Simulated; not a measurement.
# C₅H₇ClO₂Sn: one molecule under many settings

How do the results and run time of C₅H₇ClO₂Sn respond when the settings are drawn wide?

Program: an electronic-structure code, Gaussian basis. Level of theory: the settings change from run to run. These are calculated values, not measurements.

## (1) The geometry

The geometry comes from an earlier relaxation with PBE0-D4 in a triple-zeta def2 set; it is a stationary point, not always the lowest conformer. Sn takes a core potential in def2 sets; no spin-orbit term is included.

SMILES `CC1=CC(C)=[O+][Sn-]([Cl])[O]1`, 16 atoms, charge 0, spin multiplicity 1.

Atoms are counted from 1 here; the program's logs count them from 0.

Bond lengths: C1–C2 1.494 Å, C1–H10 1.093 Å, C1–H11 1.092 Å, C1–H12 1.089 Å, C2–C3 1.395 Å, C2–O9 1.273 Å, C3–C4 1.395 Å, C3–H13 1.080 Å, C4–C5 1.494 Å, C4–O6 1.273 Å, C5–H14 1.089 Å, C5–H15 1.093 Å, C5–H16 1.092 Å, O6–Sn7 2.139 Å, Sn7–Cl8 2.405 Å, Sn7–O9 2.139 Å. Angles: C2–C1–H10 108.5°, C2–C1–H11 109.3°, C2–C1–H12 112.6°, H10–C1–H11 107.1°, H10–C1–H12 109.4°, H11–C1–H12 109.8°, C1–C2–C3 119.5°, C1–C2–O9 114.9°, C3–C2–O9 125.6°, C2–C3–C4 125.7°, C2–C3–H13 117.1°, C4–C3–H13 117.1°, C3–C4–C5 119.5°, C3–C4–O6 125.6°, C5–C4–O6 114.9°, C4–C5–H14 112.6°, C4–C5–H15 108.5°, C4–C5–H16 109.3° and more.

## (2) wB97M-V/ANO-RCC-VTZP

Set apart from the defaults: finite nuclei.

Contents of in.yaml:

```yaml
crystal:
  periodic: [false, false, false]
  atoms:
    - {symbol: C, position_ang: [2.405422, -0.546286, -0.763533]}
    - {symbol: C, position_ang: [1.193780, -0.409137, 0.100356]}
    - {symbol: C, position_ang: [0.097931, 0.319503, -0.362964]}
    - {symbol: C, position_ang: [-1.067154, 0.584573, 0.357429]}
    - {symbol: C, position_ang: [-2.126943, 1.447098, -0.247733]}
    - {symbol: O, position_ang: [-1.327518, 0.156829, 1.527880]}
    - {symbol: Sn, position_ang: [-0.341206, -1.436190, 2.559492]}
    - {symbol: Cl, position_ang: [-1.228572, -3.060622, 1.023442]}
    - {symbol: O, position_ang: [1.274433, -0.985672, 1.232635]}
    - {symbol: H, position_ang: [2.535312, -1.602945, -1.012310]}
    - {symbol: H, position_ang: [3.287932, -0.238680, -0.198615]}
    - {symbol: H, position_ang: [2.332956, 0.034733, -1.681148]}
    - {symbol: H, position_ang: [0.175231, 0.750913, -1.350448]}
    - {symbol: H, position_ang: [-1.828101, 1.866206, -1.206834]}
    - {symbol: H, position_ang: [-3.029899, 0.845096, -0.380165]}
    - {symbol: H, position_ang: [-2.376704, 2.251980, 0.446815]}
basis:
  gaussian: {orbitals: ANO-RCC-VTZP, nuclear_model: gaussian}
hamiltonian: {xc: {name: wB97M-V}}
```

The run is started by

```sh
dft run in.yaml --threads 5 --pin off --events-out ev --progress --plain --max-ram 66560MiB --backend cuda --devices 0, --max-vram 37GiB
```

What it wrote, cut to the lines that bear on the results:

```text
Functional definition: wB97M-V
  name "wB97M-V"
  cite "Mardirossian & Head-Gordon, J. Chem. Phys. 144, 214110 (2016) doi:10.1063/1.4952647"
  cite "Becke, J. Chem. Phys. 107, 8554 (1997) doi:10.1063/1.475007"
  cite "Vydrov & Van Voorhis, J. Chem. Phys. 133, 244103 (2010) doi:10.1063/1.3521275"
  # Of w^i u^j: cxij and so on, Table III.
[...]
  gx(w, u) = 1 - cx + cx01*u + cx10*w
  gss(w, u) = css00 + css04*u^4 + css10*w + css20*w^2 + css43*w^4*u^3
  gos(w, u) = cos00 + cos10*w + (cos20 + cos21*u)*w^2 + (cos60 + cos61*u)*w^6
[...]
      + integral(e_c_pw_mod_opposite_spin*gos(b97_w_opposite, b97_u_opposite)) + vv10(b, c)
2948 factors; their error is unknown
679 factors; integrals over basis functions are off by at most 6.4e-6 eV
[...]
mean field -190017.98024308 eV, -6983.0319751203 hartree, gradient 5.8e-5 eV, S^2 0.000000; 0 other end points of the search recorded, 0 dependent functions left out
reference -190017.98035506 eV, -6983.0319792355 hartree; 60, 60 occupied and 350, 350 virtual orbitals, 2948 factors
Total energy: -190017.98035506 eV, -6983.0319792355 hartree
Relativity: scalar
```

Run time: 11 s. Hardware: 1 × H100 (card shared with other runs) with 5 threads of AMD EPYC 7R13, shared host; peak host memory 1.4 GiB.

## (3) SVWN5/x2c-TZVPPall

Options: multiplicity 3.

Changes to in.yaml since step 2:

```diff
@@ -20,3 +20,5 @@
 basis:
-  gaussian: {orbitals: ANO-RCC-VTZP, nuclear_model: gaussian}
-hamiltonian: {xc: {name: wB97M-V}}
+  gaussian: {orbitals: x2c-TZVPPall}
+magnetization: {spin_polarized: true, initial_magnetization: 2}
+hamiltonian: {xc: {name: SVWN5}}
+output: {forces: true}
```

Same command.

What it wrote, cut to the lines that bear on the results:

```text
Functional definition: SVWN5
  name "SVWN5"
  cite "Dirac, Proc. Camb. Phil. Soc. 26, 376 (1930) doi:10.1017/S0305004100016108"
  cite "Slater, Phys. Rev. 81, 385 (1951) doi:10.1103/PhysRev.81.385"
  cite "Vosko, Wilk & Nusair, Can. J. Phys. 58, 1200 (1980) doi:10.1139/p80-159"
[...]
2480 factors; their error is unknown
[...]
mean field -189757.76347069 eV, -6973.4691851161 hartree, gradient 1.6e-5 eV, S^2 2.002158; 8 other end points of the search recorded, 0 dependent functions left out
[...]
reference -189757.76352129 eV, -6973.4691869755 hartree; 61, 59 occupied and 356, 358 virtual orbitals, 2480 factors
Total energy: -189757.76352129 eV, -6973.4691869755 hartree
Relativity: scalar
Atom 0 at     2.405422    -0.546286    -0.763533 Å, force    -0.637462    -0.005738     0.478622 eV/Å
Atom 1 at     1.193780    -0.409137     0.100356 Å, force     1.565913     0.237213    -1.838641 eV/Å
[...]
Atom 6 at    -0.341206    -1.436190     2.559492 Å, force     0.009160     0.189450    -0.638507 eV/Å
Atom 7 at    -1.228572    -3.060622     1.023442 Å, force     0.103904     0.197898     0.148888 eV/Å
Atom 8 at     1.274433    -0.985672     1.232635 Å, force    -0.274940    -0.831453     1.795293 eV/Å
Atom 9 at     2.535312    -1.602945    -1.012310 Å, force     0.163625    -0.348471    -0.160943 eV/Å
Atom 10 at     3.287932    -0.238680    -0.198615 Å, force     0.365833     0.096919     0.106742 eV/Å
Atom 11 at     2.332956     0.034733    -1.681148 Å, force    -0.009358     0.168369    -0.271984 eV/Å
Atom 12 at     0.175231     0.750913    -1.350448 Å, force     0.025378     0.163785    -0.411181 eV/Å
Atom 13 at    -1.828101     1.866206    -1.206834 Å, force     0.077688     0.130239    -0.282230 eV/Å
Atom 14 at    -3.029899     0.845096    -0.380165 Å, force    -0.391451    -0.104645    -0.097590 eV/Å
Atom 15 at    -2.376704     2.251980     0.446815 Å, force    -0.150466     0.323285     0.165165 eV/Å
Dipole moment:     0.225523     0.559436    -0.178399 e Å
```

Wall time 27 s (1 × H100 (card shared with other runs) with 5 threads of AMD EPYC 7R13, shared host); peak host memory 1.1 GiB.

Largest force 2.429 eV/Å, dipole 3.02 D, ⟨S²⟩ 2.002.

## (4) rPW86-PBE/def2-mTZVP

This run has multiplicity 3, coordinates scaled by 0.96, D3(BJ) with three-body dispersion, high accuracy.

Contents of in.yaml:

```yaml
crystal:
  periodic: [false, false, false]
  atoms:
    - {symbol: C, position_ang: [2.309205, -0.524434, -0.732991]}
    - {symbol: C, position_ang: [1.146029, -0.392772, 0.096342]}
    - {symbol: C, position_ang: [0.094014, 0.306723, -0.348446]}
    - {symbol: C, position_ang: [-1.024468, 0.561191, 0.343132]}
    - {symbol: C, position_ang: [-2.041865, 1.389214, -0.237823]}
    - {symbol: O, position_ang: [-1.274417, 0.150556, 1.466765]}
    - {symbol: Sn, position_ang: [-0.327557, -1.378743, 2.457112]}
    - {symbol: Cl, position_ang: [-1.179430, -2.938197, 0.982504]}
    - {symbol: O, position_ang: [1.223455, -0.946245, 1.183330]}
    - {symbol: H, position_ang: [2.433900, -1.538827, -0.971817]}
    - {symbol: H, position_ang: [3.156415, -0.229133, -0.190671]}
    - {symbol: H, position_ang: [2.239638, 0.033344, -1.613902]}
    - {symbol: H, position_ang: [0.168222, 0.720877, -1.296430]}
    - {symbol: H, position_ang: [-1.754977, 1.791558, -1.158560]}
    - {symbol: H, position_ang: [-2.908704, 0.811292, -0.364959]}
    - {symbol: H, position_ang: [-2.281636, 2.161900, 0.428942]}
basis:
  gaussian: {orbitals: def2-mTZVP}
magnetization: {spin_polarized: true, initial_magnetization: 2}
hamiltonian: {xc: {name: rPW86-PBE}, dispersion: d3bjatm}
accuracy: high
output: {forces: true}
```

The run is started by

```sh
dft run in.yaml --threads 5 --pin off --events-out ev --progress --plain --max-ram 66560MiB --backend cpu
```

What it wrote, cut to the lines that bear on the results:

```text
Functional definition: rPW86-PBE
  name "rPW86-PBE"
  cite "Murray, Lee & Langreth, J. Chem. Theory Comput. 5, 2754 (2009) doi:10.1021/ct900365q"
  cite "Perdew, Burke & Ernzerhof, Phys. Rev. Lett. 77, 3865 (1996) doi:10.1103/PhysRevLett.77.3865"
  parent pbe
[...]
4635 factors; integrals over basis functions are off by at most 2.3e-8 eV
[...]
mean field -27784.74775878 eV, -1021.0706469567 hartree, gradient 9.4e-8 eV, S^2 2.003172; 8 other end points of the search recorded, 0 dependent functions left out
[...]
reference -27784.74777619 eV, -1021.0706475966 hartree; 47, 45 occupied and 175, 177 virtual orbitals, 4635 factors
Total energy: -27785.26263454 eV, -1021.0895682919 hartree
Atom 0 at     2.309205    -0.524434    -0.732991 Å, force     0.377142    -0.038270    -0.344920 eV/Å
Atom 1 at     1.146029    -0.392772     0.096342 Å, force     2.136757     1.152754    -4.093757 eV/Å
[...]
Atom 6 at    -0.327557    -1.378743     2.457112 Å, force     0.257845    -0.205728     3.091117 eV/Å
Atom 7 at    -1.179430    -2.938197     0.982504 Å, force    -0.781429    -1.456424    -1.252906 eV/Å
Atom 8 at     1.223455    -0.946245     1.183330 Å, force     1.348001    -3.049692     5.813414 eV/Å
Atom 9 at     2.433900    -1.538827    -0.971817 Å, force     0.459862    -1.825547    -0.590714 eV/Å
Atom 10 at     3.156415    -0.229133    -0.190671 Å, force     1.701299     0.517097     0.805142 eV/Å
Atom 11 at     2.239638     0.033344    -1.613902 Å, force     0.024529     0.940315    -1.612740 eV/Å
Atom 12 at     0.168222     0.720877    -1.296430 Å, force     0.122392     0.743774    -1.800008 eV/Å
Atom 13 at    -1.754977     1.791558    -1.158560 Å, force     0.366183     0.792130    -1.651012 eV/Å
Atom 14 at    -2.908704     0.811292    -0.364959 Å, force    -1.744391    -0.855932    -0.341154 eV/Å
Atom 15 at    -2.281636     2.161900     0.428942 Å, force    -0.591088     1.523594     1.066640 eV/Å
Dipole moment:     0.206513     0.516390    -0.179452 e Å
```

Wall time 53 s (5 threads of AMD EPYC 7R13, shared host); peak memory 2.3 GiB.

Largest force 6.710 eV/Å, dipole 2.81 D, ⟨S²⟩ 2.003.

(Part 1 of 2 ends here.)
